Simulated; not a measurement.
# Al2BO: a trial structure relaxed, part 2 of 3

Where does this trial cell of Al2BO go when cell and atoms are let free?

DFT PBE, scalar-relativistic, plane waves, PAW. Earlier steps stand in the parts before.

## (3) Coarse relaxation

File input.yaml:

```yaml
crystal:
  lattice:
    - [1.59765822, 0.9224084, 5.22458203]
    - [-1.59765822, 0.9224084, 5.22458203]
    - [0.0, -1.84481681, 5.22458203]
  atoms:
    - { symbol: Al, position: [0.75329721, 0.75329721, 0.75329721] }
    - { symbol: Al, position: [0.24670279, 0.24670279, 0.24670279] }
    - { symbol: B, position: [0.5, 0.5, 0.5] }
    - { symbol: O, position: [0.0, 0.0, 0.0] }
basis:
  ecutwfc: 420
kpoints:
  mp_grid: { grid: [6, 6, 6] }
hamiltonian:
  xc: pbe
scf:
  occupations: { method: gaussian, width: 0.1 }
  lower_state_search: "off"
output:
  forces: true
  stress: true
  eigenvalues: true
relax:
  adjacent_minimum: "off"
  f_tol: 0.04
  max_steps: 70
  cell: { stress_tol: 0.4 }
```

Started as:

```sh
$ dft run input.yaml --threads 1 --pin off --max-ram 2048MiB --backend cpu --events-out ev --progress --plain --runs-dir out
```

Output:

```text
Warning: RAYON_NUM_THREADS=1 ignored (pool sized by the plan → 1); use --threads N
basis.fft_grid_basis auto: the FFT boxes are laid along the combinations [[1, 0, -1], [0, 1, -1], [0, 0, 1]] of the cell's own vectors, 3.195, 3.195 and 5.541 Å long. The dense box has 24×24×40 points. Along the cell's own vectors, as sized, it would have 40×40×40, 2.78 times as many. Of the 12 symmetry operations that the crystal satisfies within crystal.symmetry.tolerance (time reversal apart; of a slab, those that keep its plane) the dense box along the cell's own vectors carries 12, and the one as laid loses 8 of those. basis.fft_grid_basis: typed keeps the cell's own vectors: state it where this run's energies or levels are differenced outside the engine with another run's, or held beside a run that keeps those vectors.
Engine: dft, x86_64-unknown-linux-gnu
Pseudopotentials: kind: paw
Pseudopotential: Al, paw, valence charge 3, recommended cutoff 420 eV (normal), Al.paw
Pseudopotential: B, paw, valence charge 3, recommended cutoff 420 eV (normal), B.paw
Pseudopotential: O, paw, valence charge 6, recommended cutoff 420 eV (normal), O.paw
Functional definition: PBE
  parameter kappa = 0.804
  parameter beta = 0.06672455060314922
  exchange = pbe_x(kappa = kappa, mu = beta*pi^2/3)
  correlation = pbe_c(beta = beta)
Crystal: 4 atoms, lattice volume = 46.197 Å³
Basis set: ecut = 420 eV, 923 PW (Γ), FFT grids on a1−a3, a2−a3, a3, exchange–correlation on 48×48×80 points (8 copies of the dense FFT grid, shifted against one another)
Bands: 12, of which v1, the nominal top of the filled ones, is band 8 counted from 1 (7 counted from 0)
Symmetry: 12 space group operations
Space group: R-3m (ITA 166), of the structure as read, at distance tolerance 3.6e-5 Å
k-points: 32 of 216
Non-local potential: Al, projectors of the file, l = 0: 2, l = 1: 2, l = 2: 1
Non-local potential: B, projectors of the file, l = 0: 2, l = 1: 2, l = 2: 1
Non-local potential: O, projectors of the file, l = 0: 2, l = 1: 2, l = 2: 1
PAW form: soft (Blöchl's): semilocal exchange-correlation on the pseudo side does not see the compensation charge
PAW one-centre angular grid: Al, 110 points (default); XC on 64 Gauss nodes
PAW one-centre angular grid: B, 110 points (default); XC on 64 Gauss nodes
PAW one-centre angular grid: O, 110 points (default); XC on 64 Gauss nodes
Initial density: superposition of atomic densities (neutral atoms: chi_scale 0, normalization atom), corrected by the library's trained network
Initial wavefunctions: pseudopotential atomic-orbital guess
Functional: x = pbe(κ = 0.804, μ = 0.2195149727645171), c = pbe(β = 0.06672455060314922)
SCF iter   1: F=—  HF=-1798.440166 eV  |F-HF|=—  |Δ(HF+E_count)|=         —  Δρ=3.72e-3  dr2=9.03e-3  ethr=1.77e-3  ⟨swp⟩=5.2  Hψ=2422  notcnv=0
preconditioner: auto → none  [metal: Δε(μ)=0.040 eV  Ē_g=11.179 eV  σ=0.100 eV  W_gap=0.22  n_scr=2 (ndim 8)  ℏωp=21.2 eV  f_vac=0.000  D(μ)=2.11/eV (n_scr^D=22)  sad-step TF]
SCF iter   2: F=—  HF=-1798.439693 eV  |F-HF|=—  |Δ(HF+E_count)|=   4.73e-4  Δρ=2.47e-3  dr2=5.60e-3  ethr=6.02e-5  ⟨swp⟩=1.0  Hψ=640  notcnv=0
SCF iter   3: F=—  HF=-1798.438546 eV  |F-HF|=—  |Δ(HF+E_count)|=   1.15e-3  Δρ=5.62e-4  dr2=1.93e-4  ethr=3.74e-5  ⟨swp⟩=2.3  Hψ=488  notcnv=0
SCF iter   4: F=—  HF=-1798.438499 eV  |F-HF|=—  |Δ(HF+E_count)|=   4.69e-5  Δρ=1.65e-4  dr2=6.74e-6  ethr=1.29e-6  ⟨swp⟩=2.2  Hψ=557  notcnv=0
SCF iter   5: F=—  HF=-1798.438509 eV  |F-HF|=—  |Δ(HF+E_count)|=   9.99e-6  Δρ=2.77e-5  dr2=3.72e-7  ethr=4.49e-8  ⟨swp⟩=2.4  Hψ=610  notcnv=0
SCF iter   6: F=-1798.438509 eV  HF=-1798.438509 eV  |F-HF|=1.59e-10  |Δ(HF+E_count)|=   3.34e-8  Δρ=3.55e-6  dr2=3.42e-9  ethr=6.67e-10  ⟨swp⟩=6.0  Hψ=1801  notcnv=0
SCF 1 converged in 6 iterations: F = -1798.438509 eV  dr2 = 3.42e-9
relax step   1: F+E_penalty+E_count = -1798.43850924 eV  Δ(F+E_penalty+E_count) = +0.000e0 eV  max|allowed force component| = 4.158e-1 eV/Å  Δτ_max = 0.0000 Å  P = -13.509 GPa  Ω = 46.197 Å³  (6 SCF iters, dr2 threshold 1.00e-7 eV, accepted)
Crystal: 4 atoms, lattice volume = 43.106 Å³
Basis set: ecut = 420 eV, 829 PW (Γ), FFT grids on a1−a3, a2−a3, a3, exchange–correlation on 48×48×80 points (8 copies of the dense FFT grid, shifted against one another)
Initial density: handed on by an earlier stage of this run
Initial wavefunctions: those handed on with the density
iter 1 solved again at ethr=1.38e-3 eV; its pass at ethr=3.10e-3 eV (dr2=2.07e-1 eV) is discarded
SCF iter   1: F=—  HF=-1798.775784 eV  |F-HF|=—  |Δ(HF+E_count)|=         —  Δρ=1.35e-2  dr2=2.06e-1  ethr=1.38e-3  ⟨swp⟩=1.0  Hψ=2869  notcnv=0
preconditioner: auto → none  [metal: Δε(μ)=0.043 eV  Ē_g=11.734 eV  σ=0.100 eV  W_gap=0.23  n_scr=2 (ndim 8)  ℏωp=21.9 eV  f_vac=0.000  D(μ)=1.98/eV (n_scr^D=22)]
SCF iter   2: F=—  HF=-1798.722474 eV  |F-HF|=—  |Δ(HF+E_count)|=   5.33e-2  Δρ=2.91e-3  dr2=2.70e-3  ethr=1.38e-3  ⟨swp⟩=2.1  Hψ=594  notcnv=0
SCF iter   3: F=—  HF=-1798.722024 eV  |F-HF|=—  |Δ(HF+E_count)|=   4.50e-4  Δρ=1.07e-3  dr2=2.70e-4  ethr=1.80e-5  ⟨swp⟩=1.9  Hψ=714  notcnv=0
SCF iter   4: F=—  HF=-1798.721987 eV  |F-HF|=—  |Δ(HF+E_count)|=   3.77e-5  Δρ=1.93e-4  dr2=9.54e-6  ethr=1.80e-6  ⟨swp⟩=2.1  Hψ=598  notcnv=0
iter 5 did not close the SCF: its close was put off for the readings that it lacked (scf_convergence_deferred on its scf_iter line)
SCF iter   5: F=-1798.721988 eV  HF=-1798.721988 eV  |F-HF|=3.24e-8  |Δ(HF+E_count)|=   1.37e-6  Δρ=2.27e-5  dr2=1.01e-7  ethr=6.36e-8  ⟨swp⟩=2.3  Hψ=607  notcnv=0
SCF iter   6: F=-1798.721988 eV  HF=-1798.721988 eV  |F-HF|=3.61e-10  |Δ(HF+E_count)|=   4.27e-8  Δρ=1.59e-6  dr2=6.39e-10  ethr=6.72e-10  ⟨swp⟩=2.5  Hψ=1368  notcnv=0
SCF 2 converged in 6 iterations: F = -1798.721988 eV  dr2 = 6.39e-10
relax step   2: F+E_penalty+E_count = -1798.72198814 eV  Δ(F+E_penalty+E_count) = -2.835e-1 eV  max|allowed force component| = 3.645e-2 eV/Å  Δτ_max = 0.0145 Å  P = -6.652 GPa  Ω = 43.106 Å³  energy of the carried Pulay correction = +6.613e-3 eV  (6 SCF iters, dr2 threshold 4.00e-7 eV, accepted)
Crystal: 4 atoms, lattice volume = 40.622 Å³
Basis set: ecut = 420 eV, 791 PW (Γ), FFT grids on a1−a3, a2−a3, a3, exchange–correlation on 48×48×80 points (8 copies of the dense FFT grid, shifted against one another)
iter 1 solved again at ethr=1.28e-3 eV; its pass at ethr=3.10e-3 eV (dr2=1.92e-1 eV) is discarded
SCF iter   1: F=—  HF=-1798.835408 eV  |F-HF|=—  |Δ(HF+E_count)|=         —  Δρ=1.15e-2  dr2=1.92e-1  ethr=1.28e-3  ⟨swp⟩=1.0  Hψ=3000  notcnv=0
preconditioner: auto → none  [metal: Δε(μ)=0.047 eV  Ē_g=12.270 eV  σ=0.100 eV  W_gap=0.26  n_scr=2 (ndim 8)  ℏωp=22.6 eV  f_vac=0.000  D(μ)=1.65/eV (n_scr^D=16)]
SCF iter   2: F=—  HF=-1798.777347 eV  |F-HF|=—  |Δ(HF+E_count)|=   5.81e-2  Δρ=3.27e-3  dr2=4.79e-3  ethr=1.28e-3  ⟨swp⟩=2.2  Hψ=619  notcnv=0
SCF iter   3: F=—  HF=-1798.775775 eV  |F-HF|=—  |Δ(HF+E_count)|=   1.57e-3  Δρ=1.27e-3  dr2=7.05e-4  ethr=3.19e-5  ⟨swp⟩=1.3  Hψ=682  notcnv=0
SCF iter   4: F=—  HF=-1798.775535 eV  |F-HF|=—  |Δ(HF+E_count)|=   2.40e-4  Δρ=3.88e-4  dr2=6.52e-5  ethr=4.70e-6  ⟨swp⟩=2.4  Hψ=589  notcnv=0
SCF iter   5: F=—  HF=-1798.775509 eV  |F-HF|=—  |Δ(HF+E_count)|=   2.60e-5  Δρ=5.42e-5  dr2=1.04e-6  ethr=4.34e-7  ⟨swp⟩=2.4  Hψ=553  notcnv=0
SCF iter   6: F=-1798.775509 eV  HF=-1798.775509 eV  |F-HF|=6.86e-8  |Δ(HF+E_count)|=   2.95e-7  Δρ=1.10e-5  dr2=9.97e-8  ethr=2.67e-9  ⟨swp⟩=6.2  Hψ=1896  notcnv=0
SCF 3 converged in 6 iterations: F = -1798.775509 eV  dr2 = 9.97e-8
relax step   3: F+E_penalty+E_count = -1798.77550938 eV  Δ(F+E_penalty+E_count) = -5.352e-2 eV  max|allowed force component| = 2.250e-1 eV/Å  Δτ_max = 0.0140 Å  P = +1.835 GPa  Ω = 40.622 Å³  energy of the carried Pulay correction = +1.227e-2 eV  (6 SCF iters, dr2 threshold 4.00e-7 eV, accepted)
Crystal: 4 atoms, lattice volume = 41.173 Å³
iter 1 solved again at ethr=4.69e-5 eV; its pass at ethr=3.10e-3 eV (dr2=7.03e-3 eV) is discarded
SCF iter   1: F=—  HF=-1798.781801 eV  |F-HF|=—  |Δ(HF+E_count)|=         —  Δρ=1.97e-3  dr2=7.18e-3  ethr=4.69e-5  ⟨swp⟩=1.0  Hψ=2453  notcnv=0
preconditioner: auto → none  [metal: Δε(μ)=0.051 eV  Ē_g=12.169 eV  σ=0.100 eV  W_gap=0.28  n_scr=2 (ndim 8)  ℏωp=22.4 eV  f_vac=0.000  D(μ)=1.81/eV (n_scr^D=16)]
SCF iter   2: F=—  HF=-1798.780087 eV  |F-HF|=—  |Δ(HF+E_count)|=   1.71e-3  Δρ=6.82e-4  dr2=2.00e-4  ethr=4.69e-5  ⟨swp⟩=1.9  Hψ=433  notcnv=0
SCF iter   3: F=—  HF=-1798.780028 eV  |F-HF|=—  |Δ(HF+E_count)|=   5.92e-5  Δρ=2.76e-4  dr2=2.73e-5  ethr=1.33e-6  ⟨swp⟩=2.3  Hψ=571  notcnv=0
iter 4 did not close the SCF: its close was put off for the readings that it lacked (scf_convergence_deferred on its scf_iter line)
SCF iter   4: F=-1798.780020 eV  HF=-1798.780020 eV  |F-HF|=8.58e-8  |Δ(HF+E_count)|=   8.08e-6  Δρ=4.01e-5  dr2=3.84e-7  ethr=1.82e-7  ⟨swp⟩=2.4  Hψ=628  notcnv=0
iter 5 did not close the SCF: its close was put off for the readings that it lacked (scf_convergence_deferred on its scf_iter line)
SCF iter   5: F=-1798.780020 eV  HF=-1798.780020 eV  |F-HF|=8.30e-9  |Δ(HF+E_count)|=   3.97e-8  Δρ=1.04e-5  dr2=2.13e-8  ethr=2.56e-9  ⟨swp⟩=2.6  Hψ=592  notcnv=0
SCF iter   6: F=-1798.780020 eV  HF=-1798.780020 eV  |F-HF|=3.64e-11  |Δ(HF+E_count)|=   1.23e-8  Δρ=8.30e-7  dr2=2.57e-10  ethr=1.42e-10  ⟨swp⟩=1.3  Hψ=1210  notcnv=0
SCF 4 converged in 6 iterations: F = -1798.780020 eV  dr2 = 2.57e-10
relax step   4: F+E_penalty+E_count = -1798.78002002 eV  Δ(F+E_penalty+E_count) = -4.511e-3 eV  max|allowed force component| = 2.982e-2 eV/Å  Δτ_max = 0.0116 Å  P = -0.183 GPa  Ω = 41.173 Å³  energy of the carried Pulay correction = +1.099e-2 eV  (6 SCF iters, dr2 threshold 4.00e-7 eV, accepted)
Initial wavefunctions: pseudopotential atomic-orbital guess (no wavefunctions were taken with the density)
iter 1 solved again at ethr=7.12e-8 eV; its pass at ethr=3.10e-3 eV (dr2=1.07e-5 eV) is discarded
SCF iter   1: F=—  HF=-1798.774723 eV  |F-HF|=—  |Δ(HF+E_count)|=         —  Δρ=4.52e-4  dr2=1.12e-5  ethr=7.12e-8  ⟨swp⟩=2.8  Hψ=3490  notcnv=0
preconditioner: auto → none  [metal: Δε(μ)=0.044 eV  Ē_g=12.162 eV  σ=0.100 eV  W_gap=0.24  n_scr=2 (ndim 8)  ℏωp=22.4 eV  f_vac=0.000  D(μ)=1.83/eV (n_scr^D=16)]
SCF iter   2: F=—  HF=-1798.774740 eV  |F-HF|=—  |Δ(HF+E_count)|=   1.73e-5  Δρ=2.09e-4  dr2=2.14e-6  ethr=7.12e-8  ⟨swp⟩=2.4  Hψ=584  notcnv=0
SCF iter   3: F=—  HF=-1798.774747 eV  |F-HF|=—  |Δ(HF+E_count)|=   6.68e-6  Δρ=3.41e-5  dr2=1.62e-7  ethr=1.43e-8  ⟨swp⟩=2.1  Hψ=564  notcnv=0
SCF iter   4: F=—  HF=-1798.774747 eV  |F-HF|=—  |Δ(HF+E_count)|=   1.86e-7  Δρ=5.71e-6  dr2=8.07e-9  ethr=1.08e-9  ⟨swp⟩=2.2  Hψ=621  notcnv=0
iter 5 did not close the SCF: its close was put off for the readings that it lacked (scf_convergence_deferred on its scf_iter line)
SCF iter   5: F=-1798.774747 eV  HF=-1798.774747 eV  |F-HF|=4.62e-10  |Δ(HF+E_count)|=   5.39e-9  Δρ=1.51e-6  dr2=2.75e-10  ethr=5.38e-11  ⟨swp⟩=2.8  Hψ=632  notcnv=0
SCF iter   6: F=-1798.774747 eV  HF=-1798.774747 eV  |F-HF|=4.55e-13  |Δ(HF+E_count)|=  5.04e-10  Δρ=1.13e-7  dr2=3.16e-12  ethr=1.83e-12  ⟨swp⟩=2.0  Hψ=1165  notcnv=0
SCF 5 converged in 6 iterations: F = -1798.774747 eV  dr2 = 3.16e-12
relax step   5: F+E_penalty+E_count = -1798.77474704 eV  Δ(F+E_penalty+E_count) = +5.273e-3 eV  max|allowed force component| = 2.846e-2 eV/Å  Δτ_max = 0.0000 Å  P = -0.436 GPa  Ω = 41.173 Å³  stress off target by 5.08e-1 GPa  SCF on the basis re-selected at this cell (its energy is not comparable with the rows above)  (6 SCF iters)
basis re-selected at this cell: Δ(F+E_penalty+E_count) = +5.273e-3 eV, ΔP = -0.253 GPa vs the last step (what re-selecting the basis moved, of the pressure what is left beyond the Pulay correction that the steps carried, after the strain that the cell walked since its last selection, with what the two solves' SCF thresholds leave and, on support functions, any second-order correction that the steps lacked; it is no measure of the basis error at this ecutwfc). This SCF's stress stands 5.08e-1 GPa from its target on what of the cell is left free (relax.cell.stress_tol is 4.00e-1 GPa) and its largest allowed force component is 2.85e-2 eV/Å (relax.f_tol is 4.00e-2 eV/Å): not within both, so this SCF does not close the relaxation
Crystal: 4 atoms, lattice volume = 41.060 Å³
iter 1 solved again at ethr=6.16e-6 eV; its pass at ethr=3.10e-3 eV (dr2=9.24e-4 eV) is discarded
SCF iter   1: F=—  HF=-1798.775456 eV  |F-HF|=—  |Δ(HF+E_count)|=         —  Δρ=8.93e-4  dr2=9.51e-4  ethr=6.16e-6  ⟨swp⟩=1.0  Hψ=2348  notcnv=0
preconditioner: auto → none  [metal: Δε(μ)=0.073 eV  Ē_g=12.184 eV  σ=0.100 eV  W_gap=0.39  n_scr=2 (ndim 8)  ℏωp=22.4 eV  f_vac=0.000  D(μ)=1.79/eV (n_scr^D=16)]
SCF iter   2: F=—  HF=-1798.775222 eV  |F-HF|=—  |Δ(HF+E_count)|=   2.34e-4  Δρ=1.60e-4  dr2=1.26e-5  ethr=6.16e-6  ⟨swp⟩=1.9  Hψ=442  notcnv=0
SCF iter   3: F=—  HF=-1798.775217 eV  |F-HF|=—  |Δ(HF+E_count)|=   4.62e-6  Δρ=4.88e-5  dr2=1.02e-6  ethr=8.37e-8  ⟨swp⟩=2.7  Hψ=594  notcnv=0
iter 4 did not close the SCF: its close was put off for the readings that it lacked (scf_convergence_deferred on its scf_iter line)
SCF iter   4: F=-1798.775217 eV  HF=-1798.775217 eV  |F-HF|=1.39e-8  |Δ(HF+E_count)|=   4.21e-7  Δρ=1.06e-5  dr2=3.29e-8  ethr=6.83e-9  ⟨swp⟩=2.5  Hψ=559  notcnv=0
iter 5 did not close the SCF: its close was put off for the readings that it lacked (scf_convergence_deferred on its scf_iter line)
SCF iter   5: F=-1798.775217 eV  HF=-1798.775217 eV  |F-HF|=9.41e-11  |Δ(HF+E_count)|=   1.19e-8  Δρ=1.27e-6  dr2=5.11e-10  ethr=2.20e-10  ⟨swp⟩=1.1  Hψ=397  notcnv=0
SCF iter   6: F=-1798.775217 eV  HF=-1798.775217 eV  |F-HF|=2.27e-12  |Δ(HF+E_count)|=  2.27e-12  Δρ=1.29e-7  dr2=3.27e-12  ethr=3.40e-12  ⟨swp⟩=1.1  Hψ=1131  notcnv=0
SCF 6 converged in 6 iterations: F = -1798.775217 eV  dr2 = 3.27e-12
relax step   6: F+E_penalty+E_count = -1798.77521688 eV  Δ(F+E_penalty+E_count) = -4.698e-4 eV  max|allowed force component| = 5.645e-5 eV/Å  Δτ_max = 0.0015 Å  P = -0.021 GPa  Ω = 41.060 Å³  energy of the carried Pulay correction = +2.628e-4 eV  (6 SCF iters, dr2 threshold 4.00e-7 eV, accepted)
iter 1 solved again at ethr=3.91e-9 eV; its pass at ethr=3.10e-3 eV (dr2=5.86e-7 eV) is discarded
SCF iter   1: F=—  HF=-1798.775003 eV  |F-HF|=—  |Δ(HF+E_count)|=         —  Δρ=1.42e-5  dr2=1.24e-8  ethr=3.91e-9  ⟨swp⟩=3.5  Hψ=3648  notcnv=0
preconditioner: auto → none  [metal: Δε(μ)=0.053 eV  Ē_g=12.185 eV  σ=0.100 eV  W_gap=0.28  n_scr=2 (ndim 8)  ℏωp=22.4 eV  f_vac=0.000  D(μ)=1.81/eV (n_scr^D=16)]
iter 2 did not close the SCF: its close was put off for the readings that it lacked (scf_convergence_deferred on its scf_iter line)
SCF iter   2: F=-1798.775003 eV  HF=-1798.775003 eV  |F-HF|=6.80e-9  |Δ(HF+E_count)|=   2.75e-7  Δρ=6.48e-6  dr2=2.02e-9  ethr=8.25e-11  ⟨swp⟩=2.0  Hψ=619  notcnv=0
iter 3 did not close the SCF: its close was put off for the readings that it lacked (scf_convergence_deferred on its scf_iter line)
SCF iter   3: F=-1798.775003 eV  HF=-1798.775003 eV  |F-HF|=2.16e-10  |Δ(HF+E_count)|=   6.91e-9  Δρ=1.06e-6  dr2=7.28e-11  ethr=1.35e-11  ⟨swp⟩=2.0  Hψ=554  notcnv=0
iter 4 did not close the SCF: its close was put off for the readings that it lacked (scf_convergence_deferred on its scf_iter line)
SCF iter   4: F=-1798.775003 eV  HF=-1798.775003 eV  |F-HF|=2.96e-12  |Δ(HF+E_count)|=  2.40e-10  Δρ=1.21e-7  dr2=6.25e-12  ethr=1.00e-12  ⟨swp⟩=2.8  Hψ=659  notcnv=0
iter 5 did not close the SCF: its close was put off for the readings that it lacked (scf_convergence_deferred on its scf_iter line)
SCF iter   5: F=-1798.775003 eV  HF=-1798.775003 eV  |F-HF|=1.14e-12  |Δ(HF+E_count)|=  6.82e-13  Δρ=4.40e-8  dr2=2.92e-13  ethr=1.00e-12  ⟨swp⟩=1.0  Hψ=384  notcnv=0
SCF iter   6: F=-1798.775003 eV  HF=-1798.775003 eV  |F-HF|=0.00e0  |Δ(HF+E_count)|=  9.09e-13  Δρ=4.79e-9  dr2=3.14e-15  ethr=1.00e-12  ⟨swp⟩=1.1  Hψ=932  notcnv=0
SCF 7 converged in 6 iterations: F = -1798.775003 eV  dr2 = 3.14e-15
relax step   7: F+E_penalty+E_count = -1798.77500298 eV  Δ(F+E_penalty+E_count) = +2.139e-4 eV  max|allowed force component| = 1.133e-4 eV/Å  Δτ_max = 0.0000 Å  P = -0.027 GPa  Ω = 41.060 Å³  stress off target by 1.42e-1 GPa  SCF on the basis re-selected at this cell (its energy is not comparable with the rows above)  (6 SCF iters)
basis re-selected at this cell: Δ(F+E_penalty+E_count) = +2.139e-4 eV, ΔP = -0.006 GPa vs the last step (what re-selecting the basis moved, of the pressure what is left beyond the Pulay correction that the steps carried, after the strain that the cell walked since its last selection, with what the two solves' SCF thresholds leave and, on support functions, any second-order correction that the steps lacked; it is no measure of the basis error at this ecutwfc). This SCF's stress stands 1.42e-1 GPa from its target on what of the cell is left free (relax.cell.stress_tol is 4.00e-1 GPa) and its largest allowed force component is 1.13e-4 eV/Å (relax.f_tol is 4.00e-2 eV/Å): within both
SCF converged after 6 iterations
Free energy (F): -1798.775003 eV
Harris-Foulkes:  -1798.775003 eV  (|F-HF|=0.00e0)
Internal energy: -1798.765971 eV  (E = F + TS)
E sigma→0 (E₀):  -1798.770487 eV
Entropy (-TS):   -0.009032 eV (-2.258 meV/atom)
Fermi energy:    10.380490 eV
--- Per-component energies (eV) ---
  E_band       = 37.907432
  E_kinetic    = 274.672137
  E_local      = -394.833949  (includes V_loc(G=0)·N_el)
  E_nonlocal   = 79.192879
  E_hartree    = 158.757881
  E_xc         = -187.773189
  E_vxc        = -193.496651  (∫ρ·V_xc dr)
  E_paw        = -1170.862733  (= ΣΔE_a)
  E_vpaw       = -45.145136  (= ΣTr[D̂ρ^β])
  E_aug_tail   = 0.002389  (compensation charges beyond the density's cutoff)
  E_ewald      = -557.921386
  E_smearing   = -0.009032  (= −TS)
  E_closure    = -0.000000  (closes the sum)
  Σ components = -1798.775003   (vs F -1798.775003, Δ=0.00e0)
--- Forces (eV/Å), atoms counted from 1 ---
  atom   1  Al     0.00000000     0.00000000    -0.00011331
  atom   2  Al    -0.00000000    -0.00000000     0.00011331
  atom   3  B     -0.00000000     0.00000000     0.00000000
  atom   4  O      0.00000000     0.00000000    -0.00000000
  max |Σ_I F_I| component: 1.36e-20 eV/Å
--- Stress (GPa, compression-positive) ---
        0.030568      -0.000000       0.000000
       -0.000000       0.030568       0.000000
        0.000000       0.000000      -0.141587
  P = ⅓ Tr σ = -0.0268 GPa (-0.268 kbar)
--- Band table (eV; the first three rows and the last of 32) ---
  k-point 0: bands = ["-10.9587", "-1.4278", "0.7506", "5.4703", "5.4703", "7.9685", "9.6850", "12.7794", "12.7794", "18.4329", "18.4329", "18.5175"]
  k-point 1: bands = ["-10.7474", "-1.0148", "1.2688", "4.1884", "5.2552", "7.8301", "10.4667", "11.1317", "11.8833", "16.3389", "17.7380", "18.7885"]
  k-point 2: bands = ["-10.2817", "0.1002", "2.2090", "2.9893", "4.8616", "6.6279", "7.4899", "10.6984", "12.8072", "14.4067", "16.2622", "16.5311"]
  k-point 31: bands = ["-10.9349", "-2.2830", "3.9404", "4.0705", "5.4738", "5.4738", "12.1806", "12.6828", "12.6828", "15.1610", "19.2919", "19.2919"]
--- Relaxed structure (5 steps of the walk, 5 accepted, 2 SCFs on fresh bases) ---
  F+E_penalty+E_count = -1798.77500298 eV   max|allowed force component| = 1.133e-4 eV/Å   (the final SCF, on the basis selected at the relaxed cell)
  cell:  # Å, volume = 41.0602 Å³
    - [1.5038339574660096, 0.8682389384875321, 5.241202340824817]
    - [-1.5038339574660096, 0.8682389384875321, 5.241202340824817]
    - [4.936505583750406e-34, -1.73647788199097, 5.2412023399939]
  atoms:
    - { symbol: Al, position: [0.7541640682869626, 0.7541640682869626, 0.7541640682869624] }
    - { symbol: Al, position: [0.24583593171303736, 0.24583593171303736, 0.2458359317130373] }
    - { symbol: B, position: [0.5, 0.5, 0.49999999999999994] }
    - { symbol: O, position: [1.0375970438097896e-19, 1.0375970438097896e-19, 1.037597039766077e-19] }
```

Run time: 7.4 s. Hardware: 1 thread of Intel Xeon Platinum 8488C (Sapphire Rapids), shared host; peak memory 0.43 GiB.

Relaxation path:

| step | energy from step 1 (eV/cell) | largest force component (eV/Å) | pressure (GPa) | volume (Å³) |
| --- | --- | --- | --- | --- |
| 1 | 0.0000 | 0.4158 | -13.51 | 46.20 |
| 2 | -0.2835 | 0.0365 | -6.65 | 43.11 |
| 3 | -0.3370 | 0.2250 | 1.84 | 40.62 |
| 4 | -0.3415 | 0.0298 | -0.18 | 41.17 |
| 5 | -0.3362 | 0.0285 | -0.44 | 41.17 |
| 6 | -0.3367 | 0.0001 | -0.02 | 41.06 |
| 7 | -0.3365 | 0.0001 | -0.03 | 41.06 |

Step 1 is the start. Steps 5, 7 each repeat the geometry before them on a plane-wave basis chosen anew, so the energy can jump there without any move.

Lengths and angles in the start's conventional setting:

|  | before | after | change |
| --- | --- | --- | --- |
| a (Å) | 3.195 | 3.008 | -5.9 % |
| b (Å) | 3.195 | 3.008 | -5.9 % |
| c (Å) | 15.674 | 15.724 | +0.3 % |
| volume (Å³/atom) | 11.55 | 10.27 | -11.1 % |
| shortest distance (Å) | 2.231 | 2.137 | -4.2 % |
| space group (0.01 Å) | R-3m | R-3m | same |

The run keeps the 12 symmetry operations of the start, so it could not have lowered the symmetry.

(Part 2 of 3 ends here.)
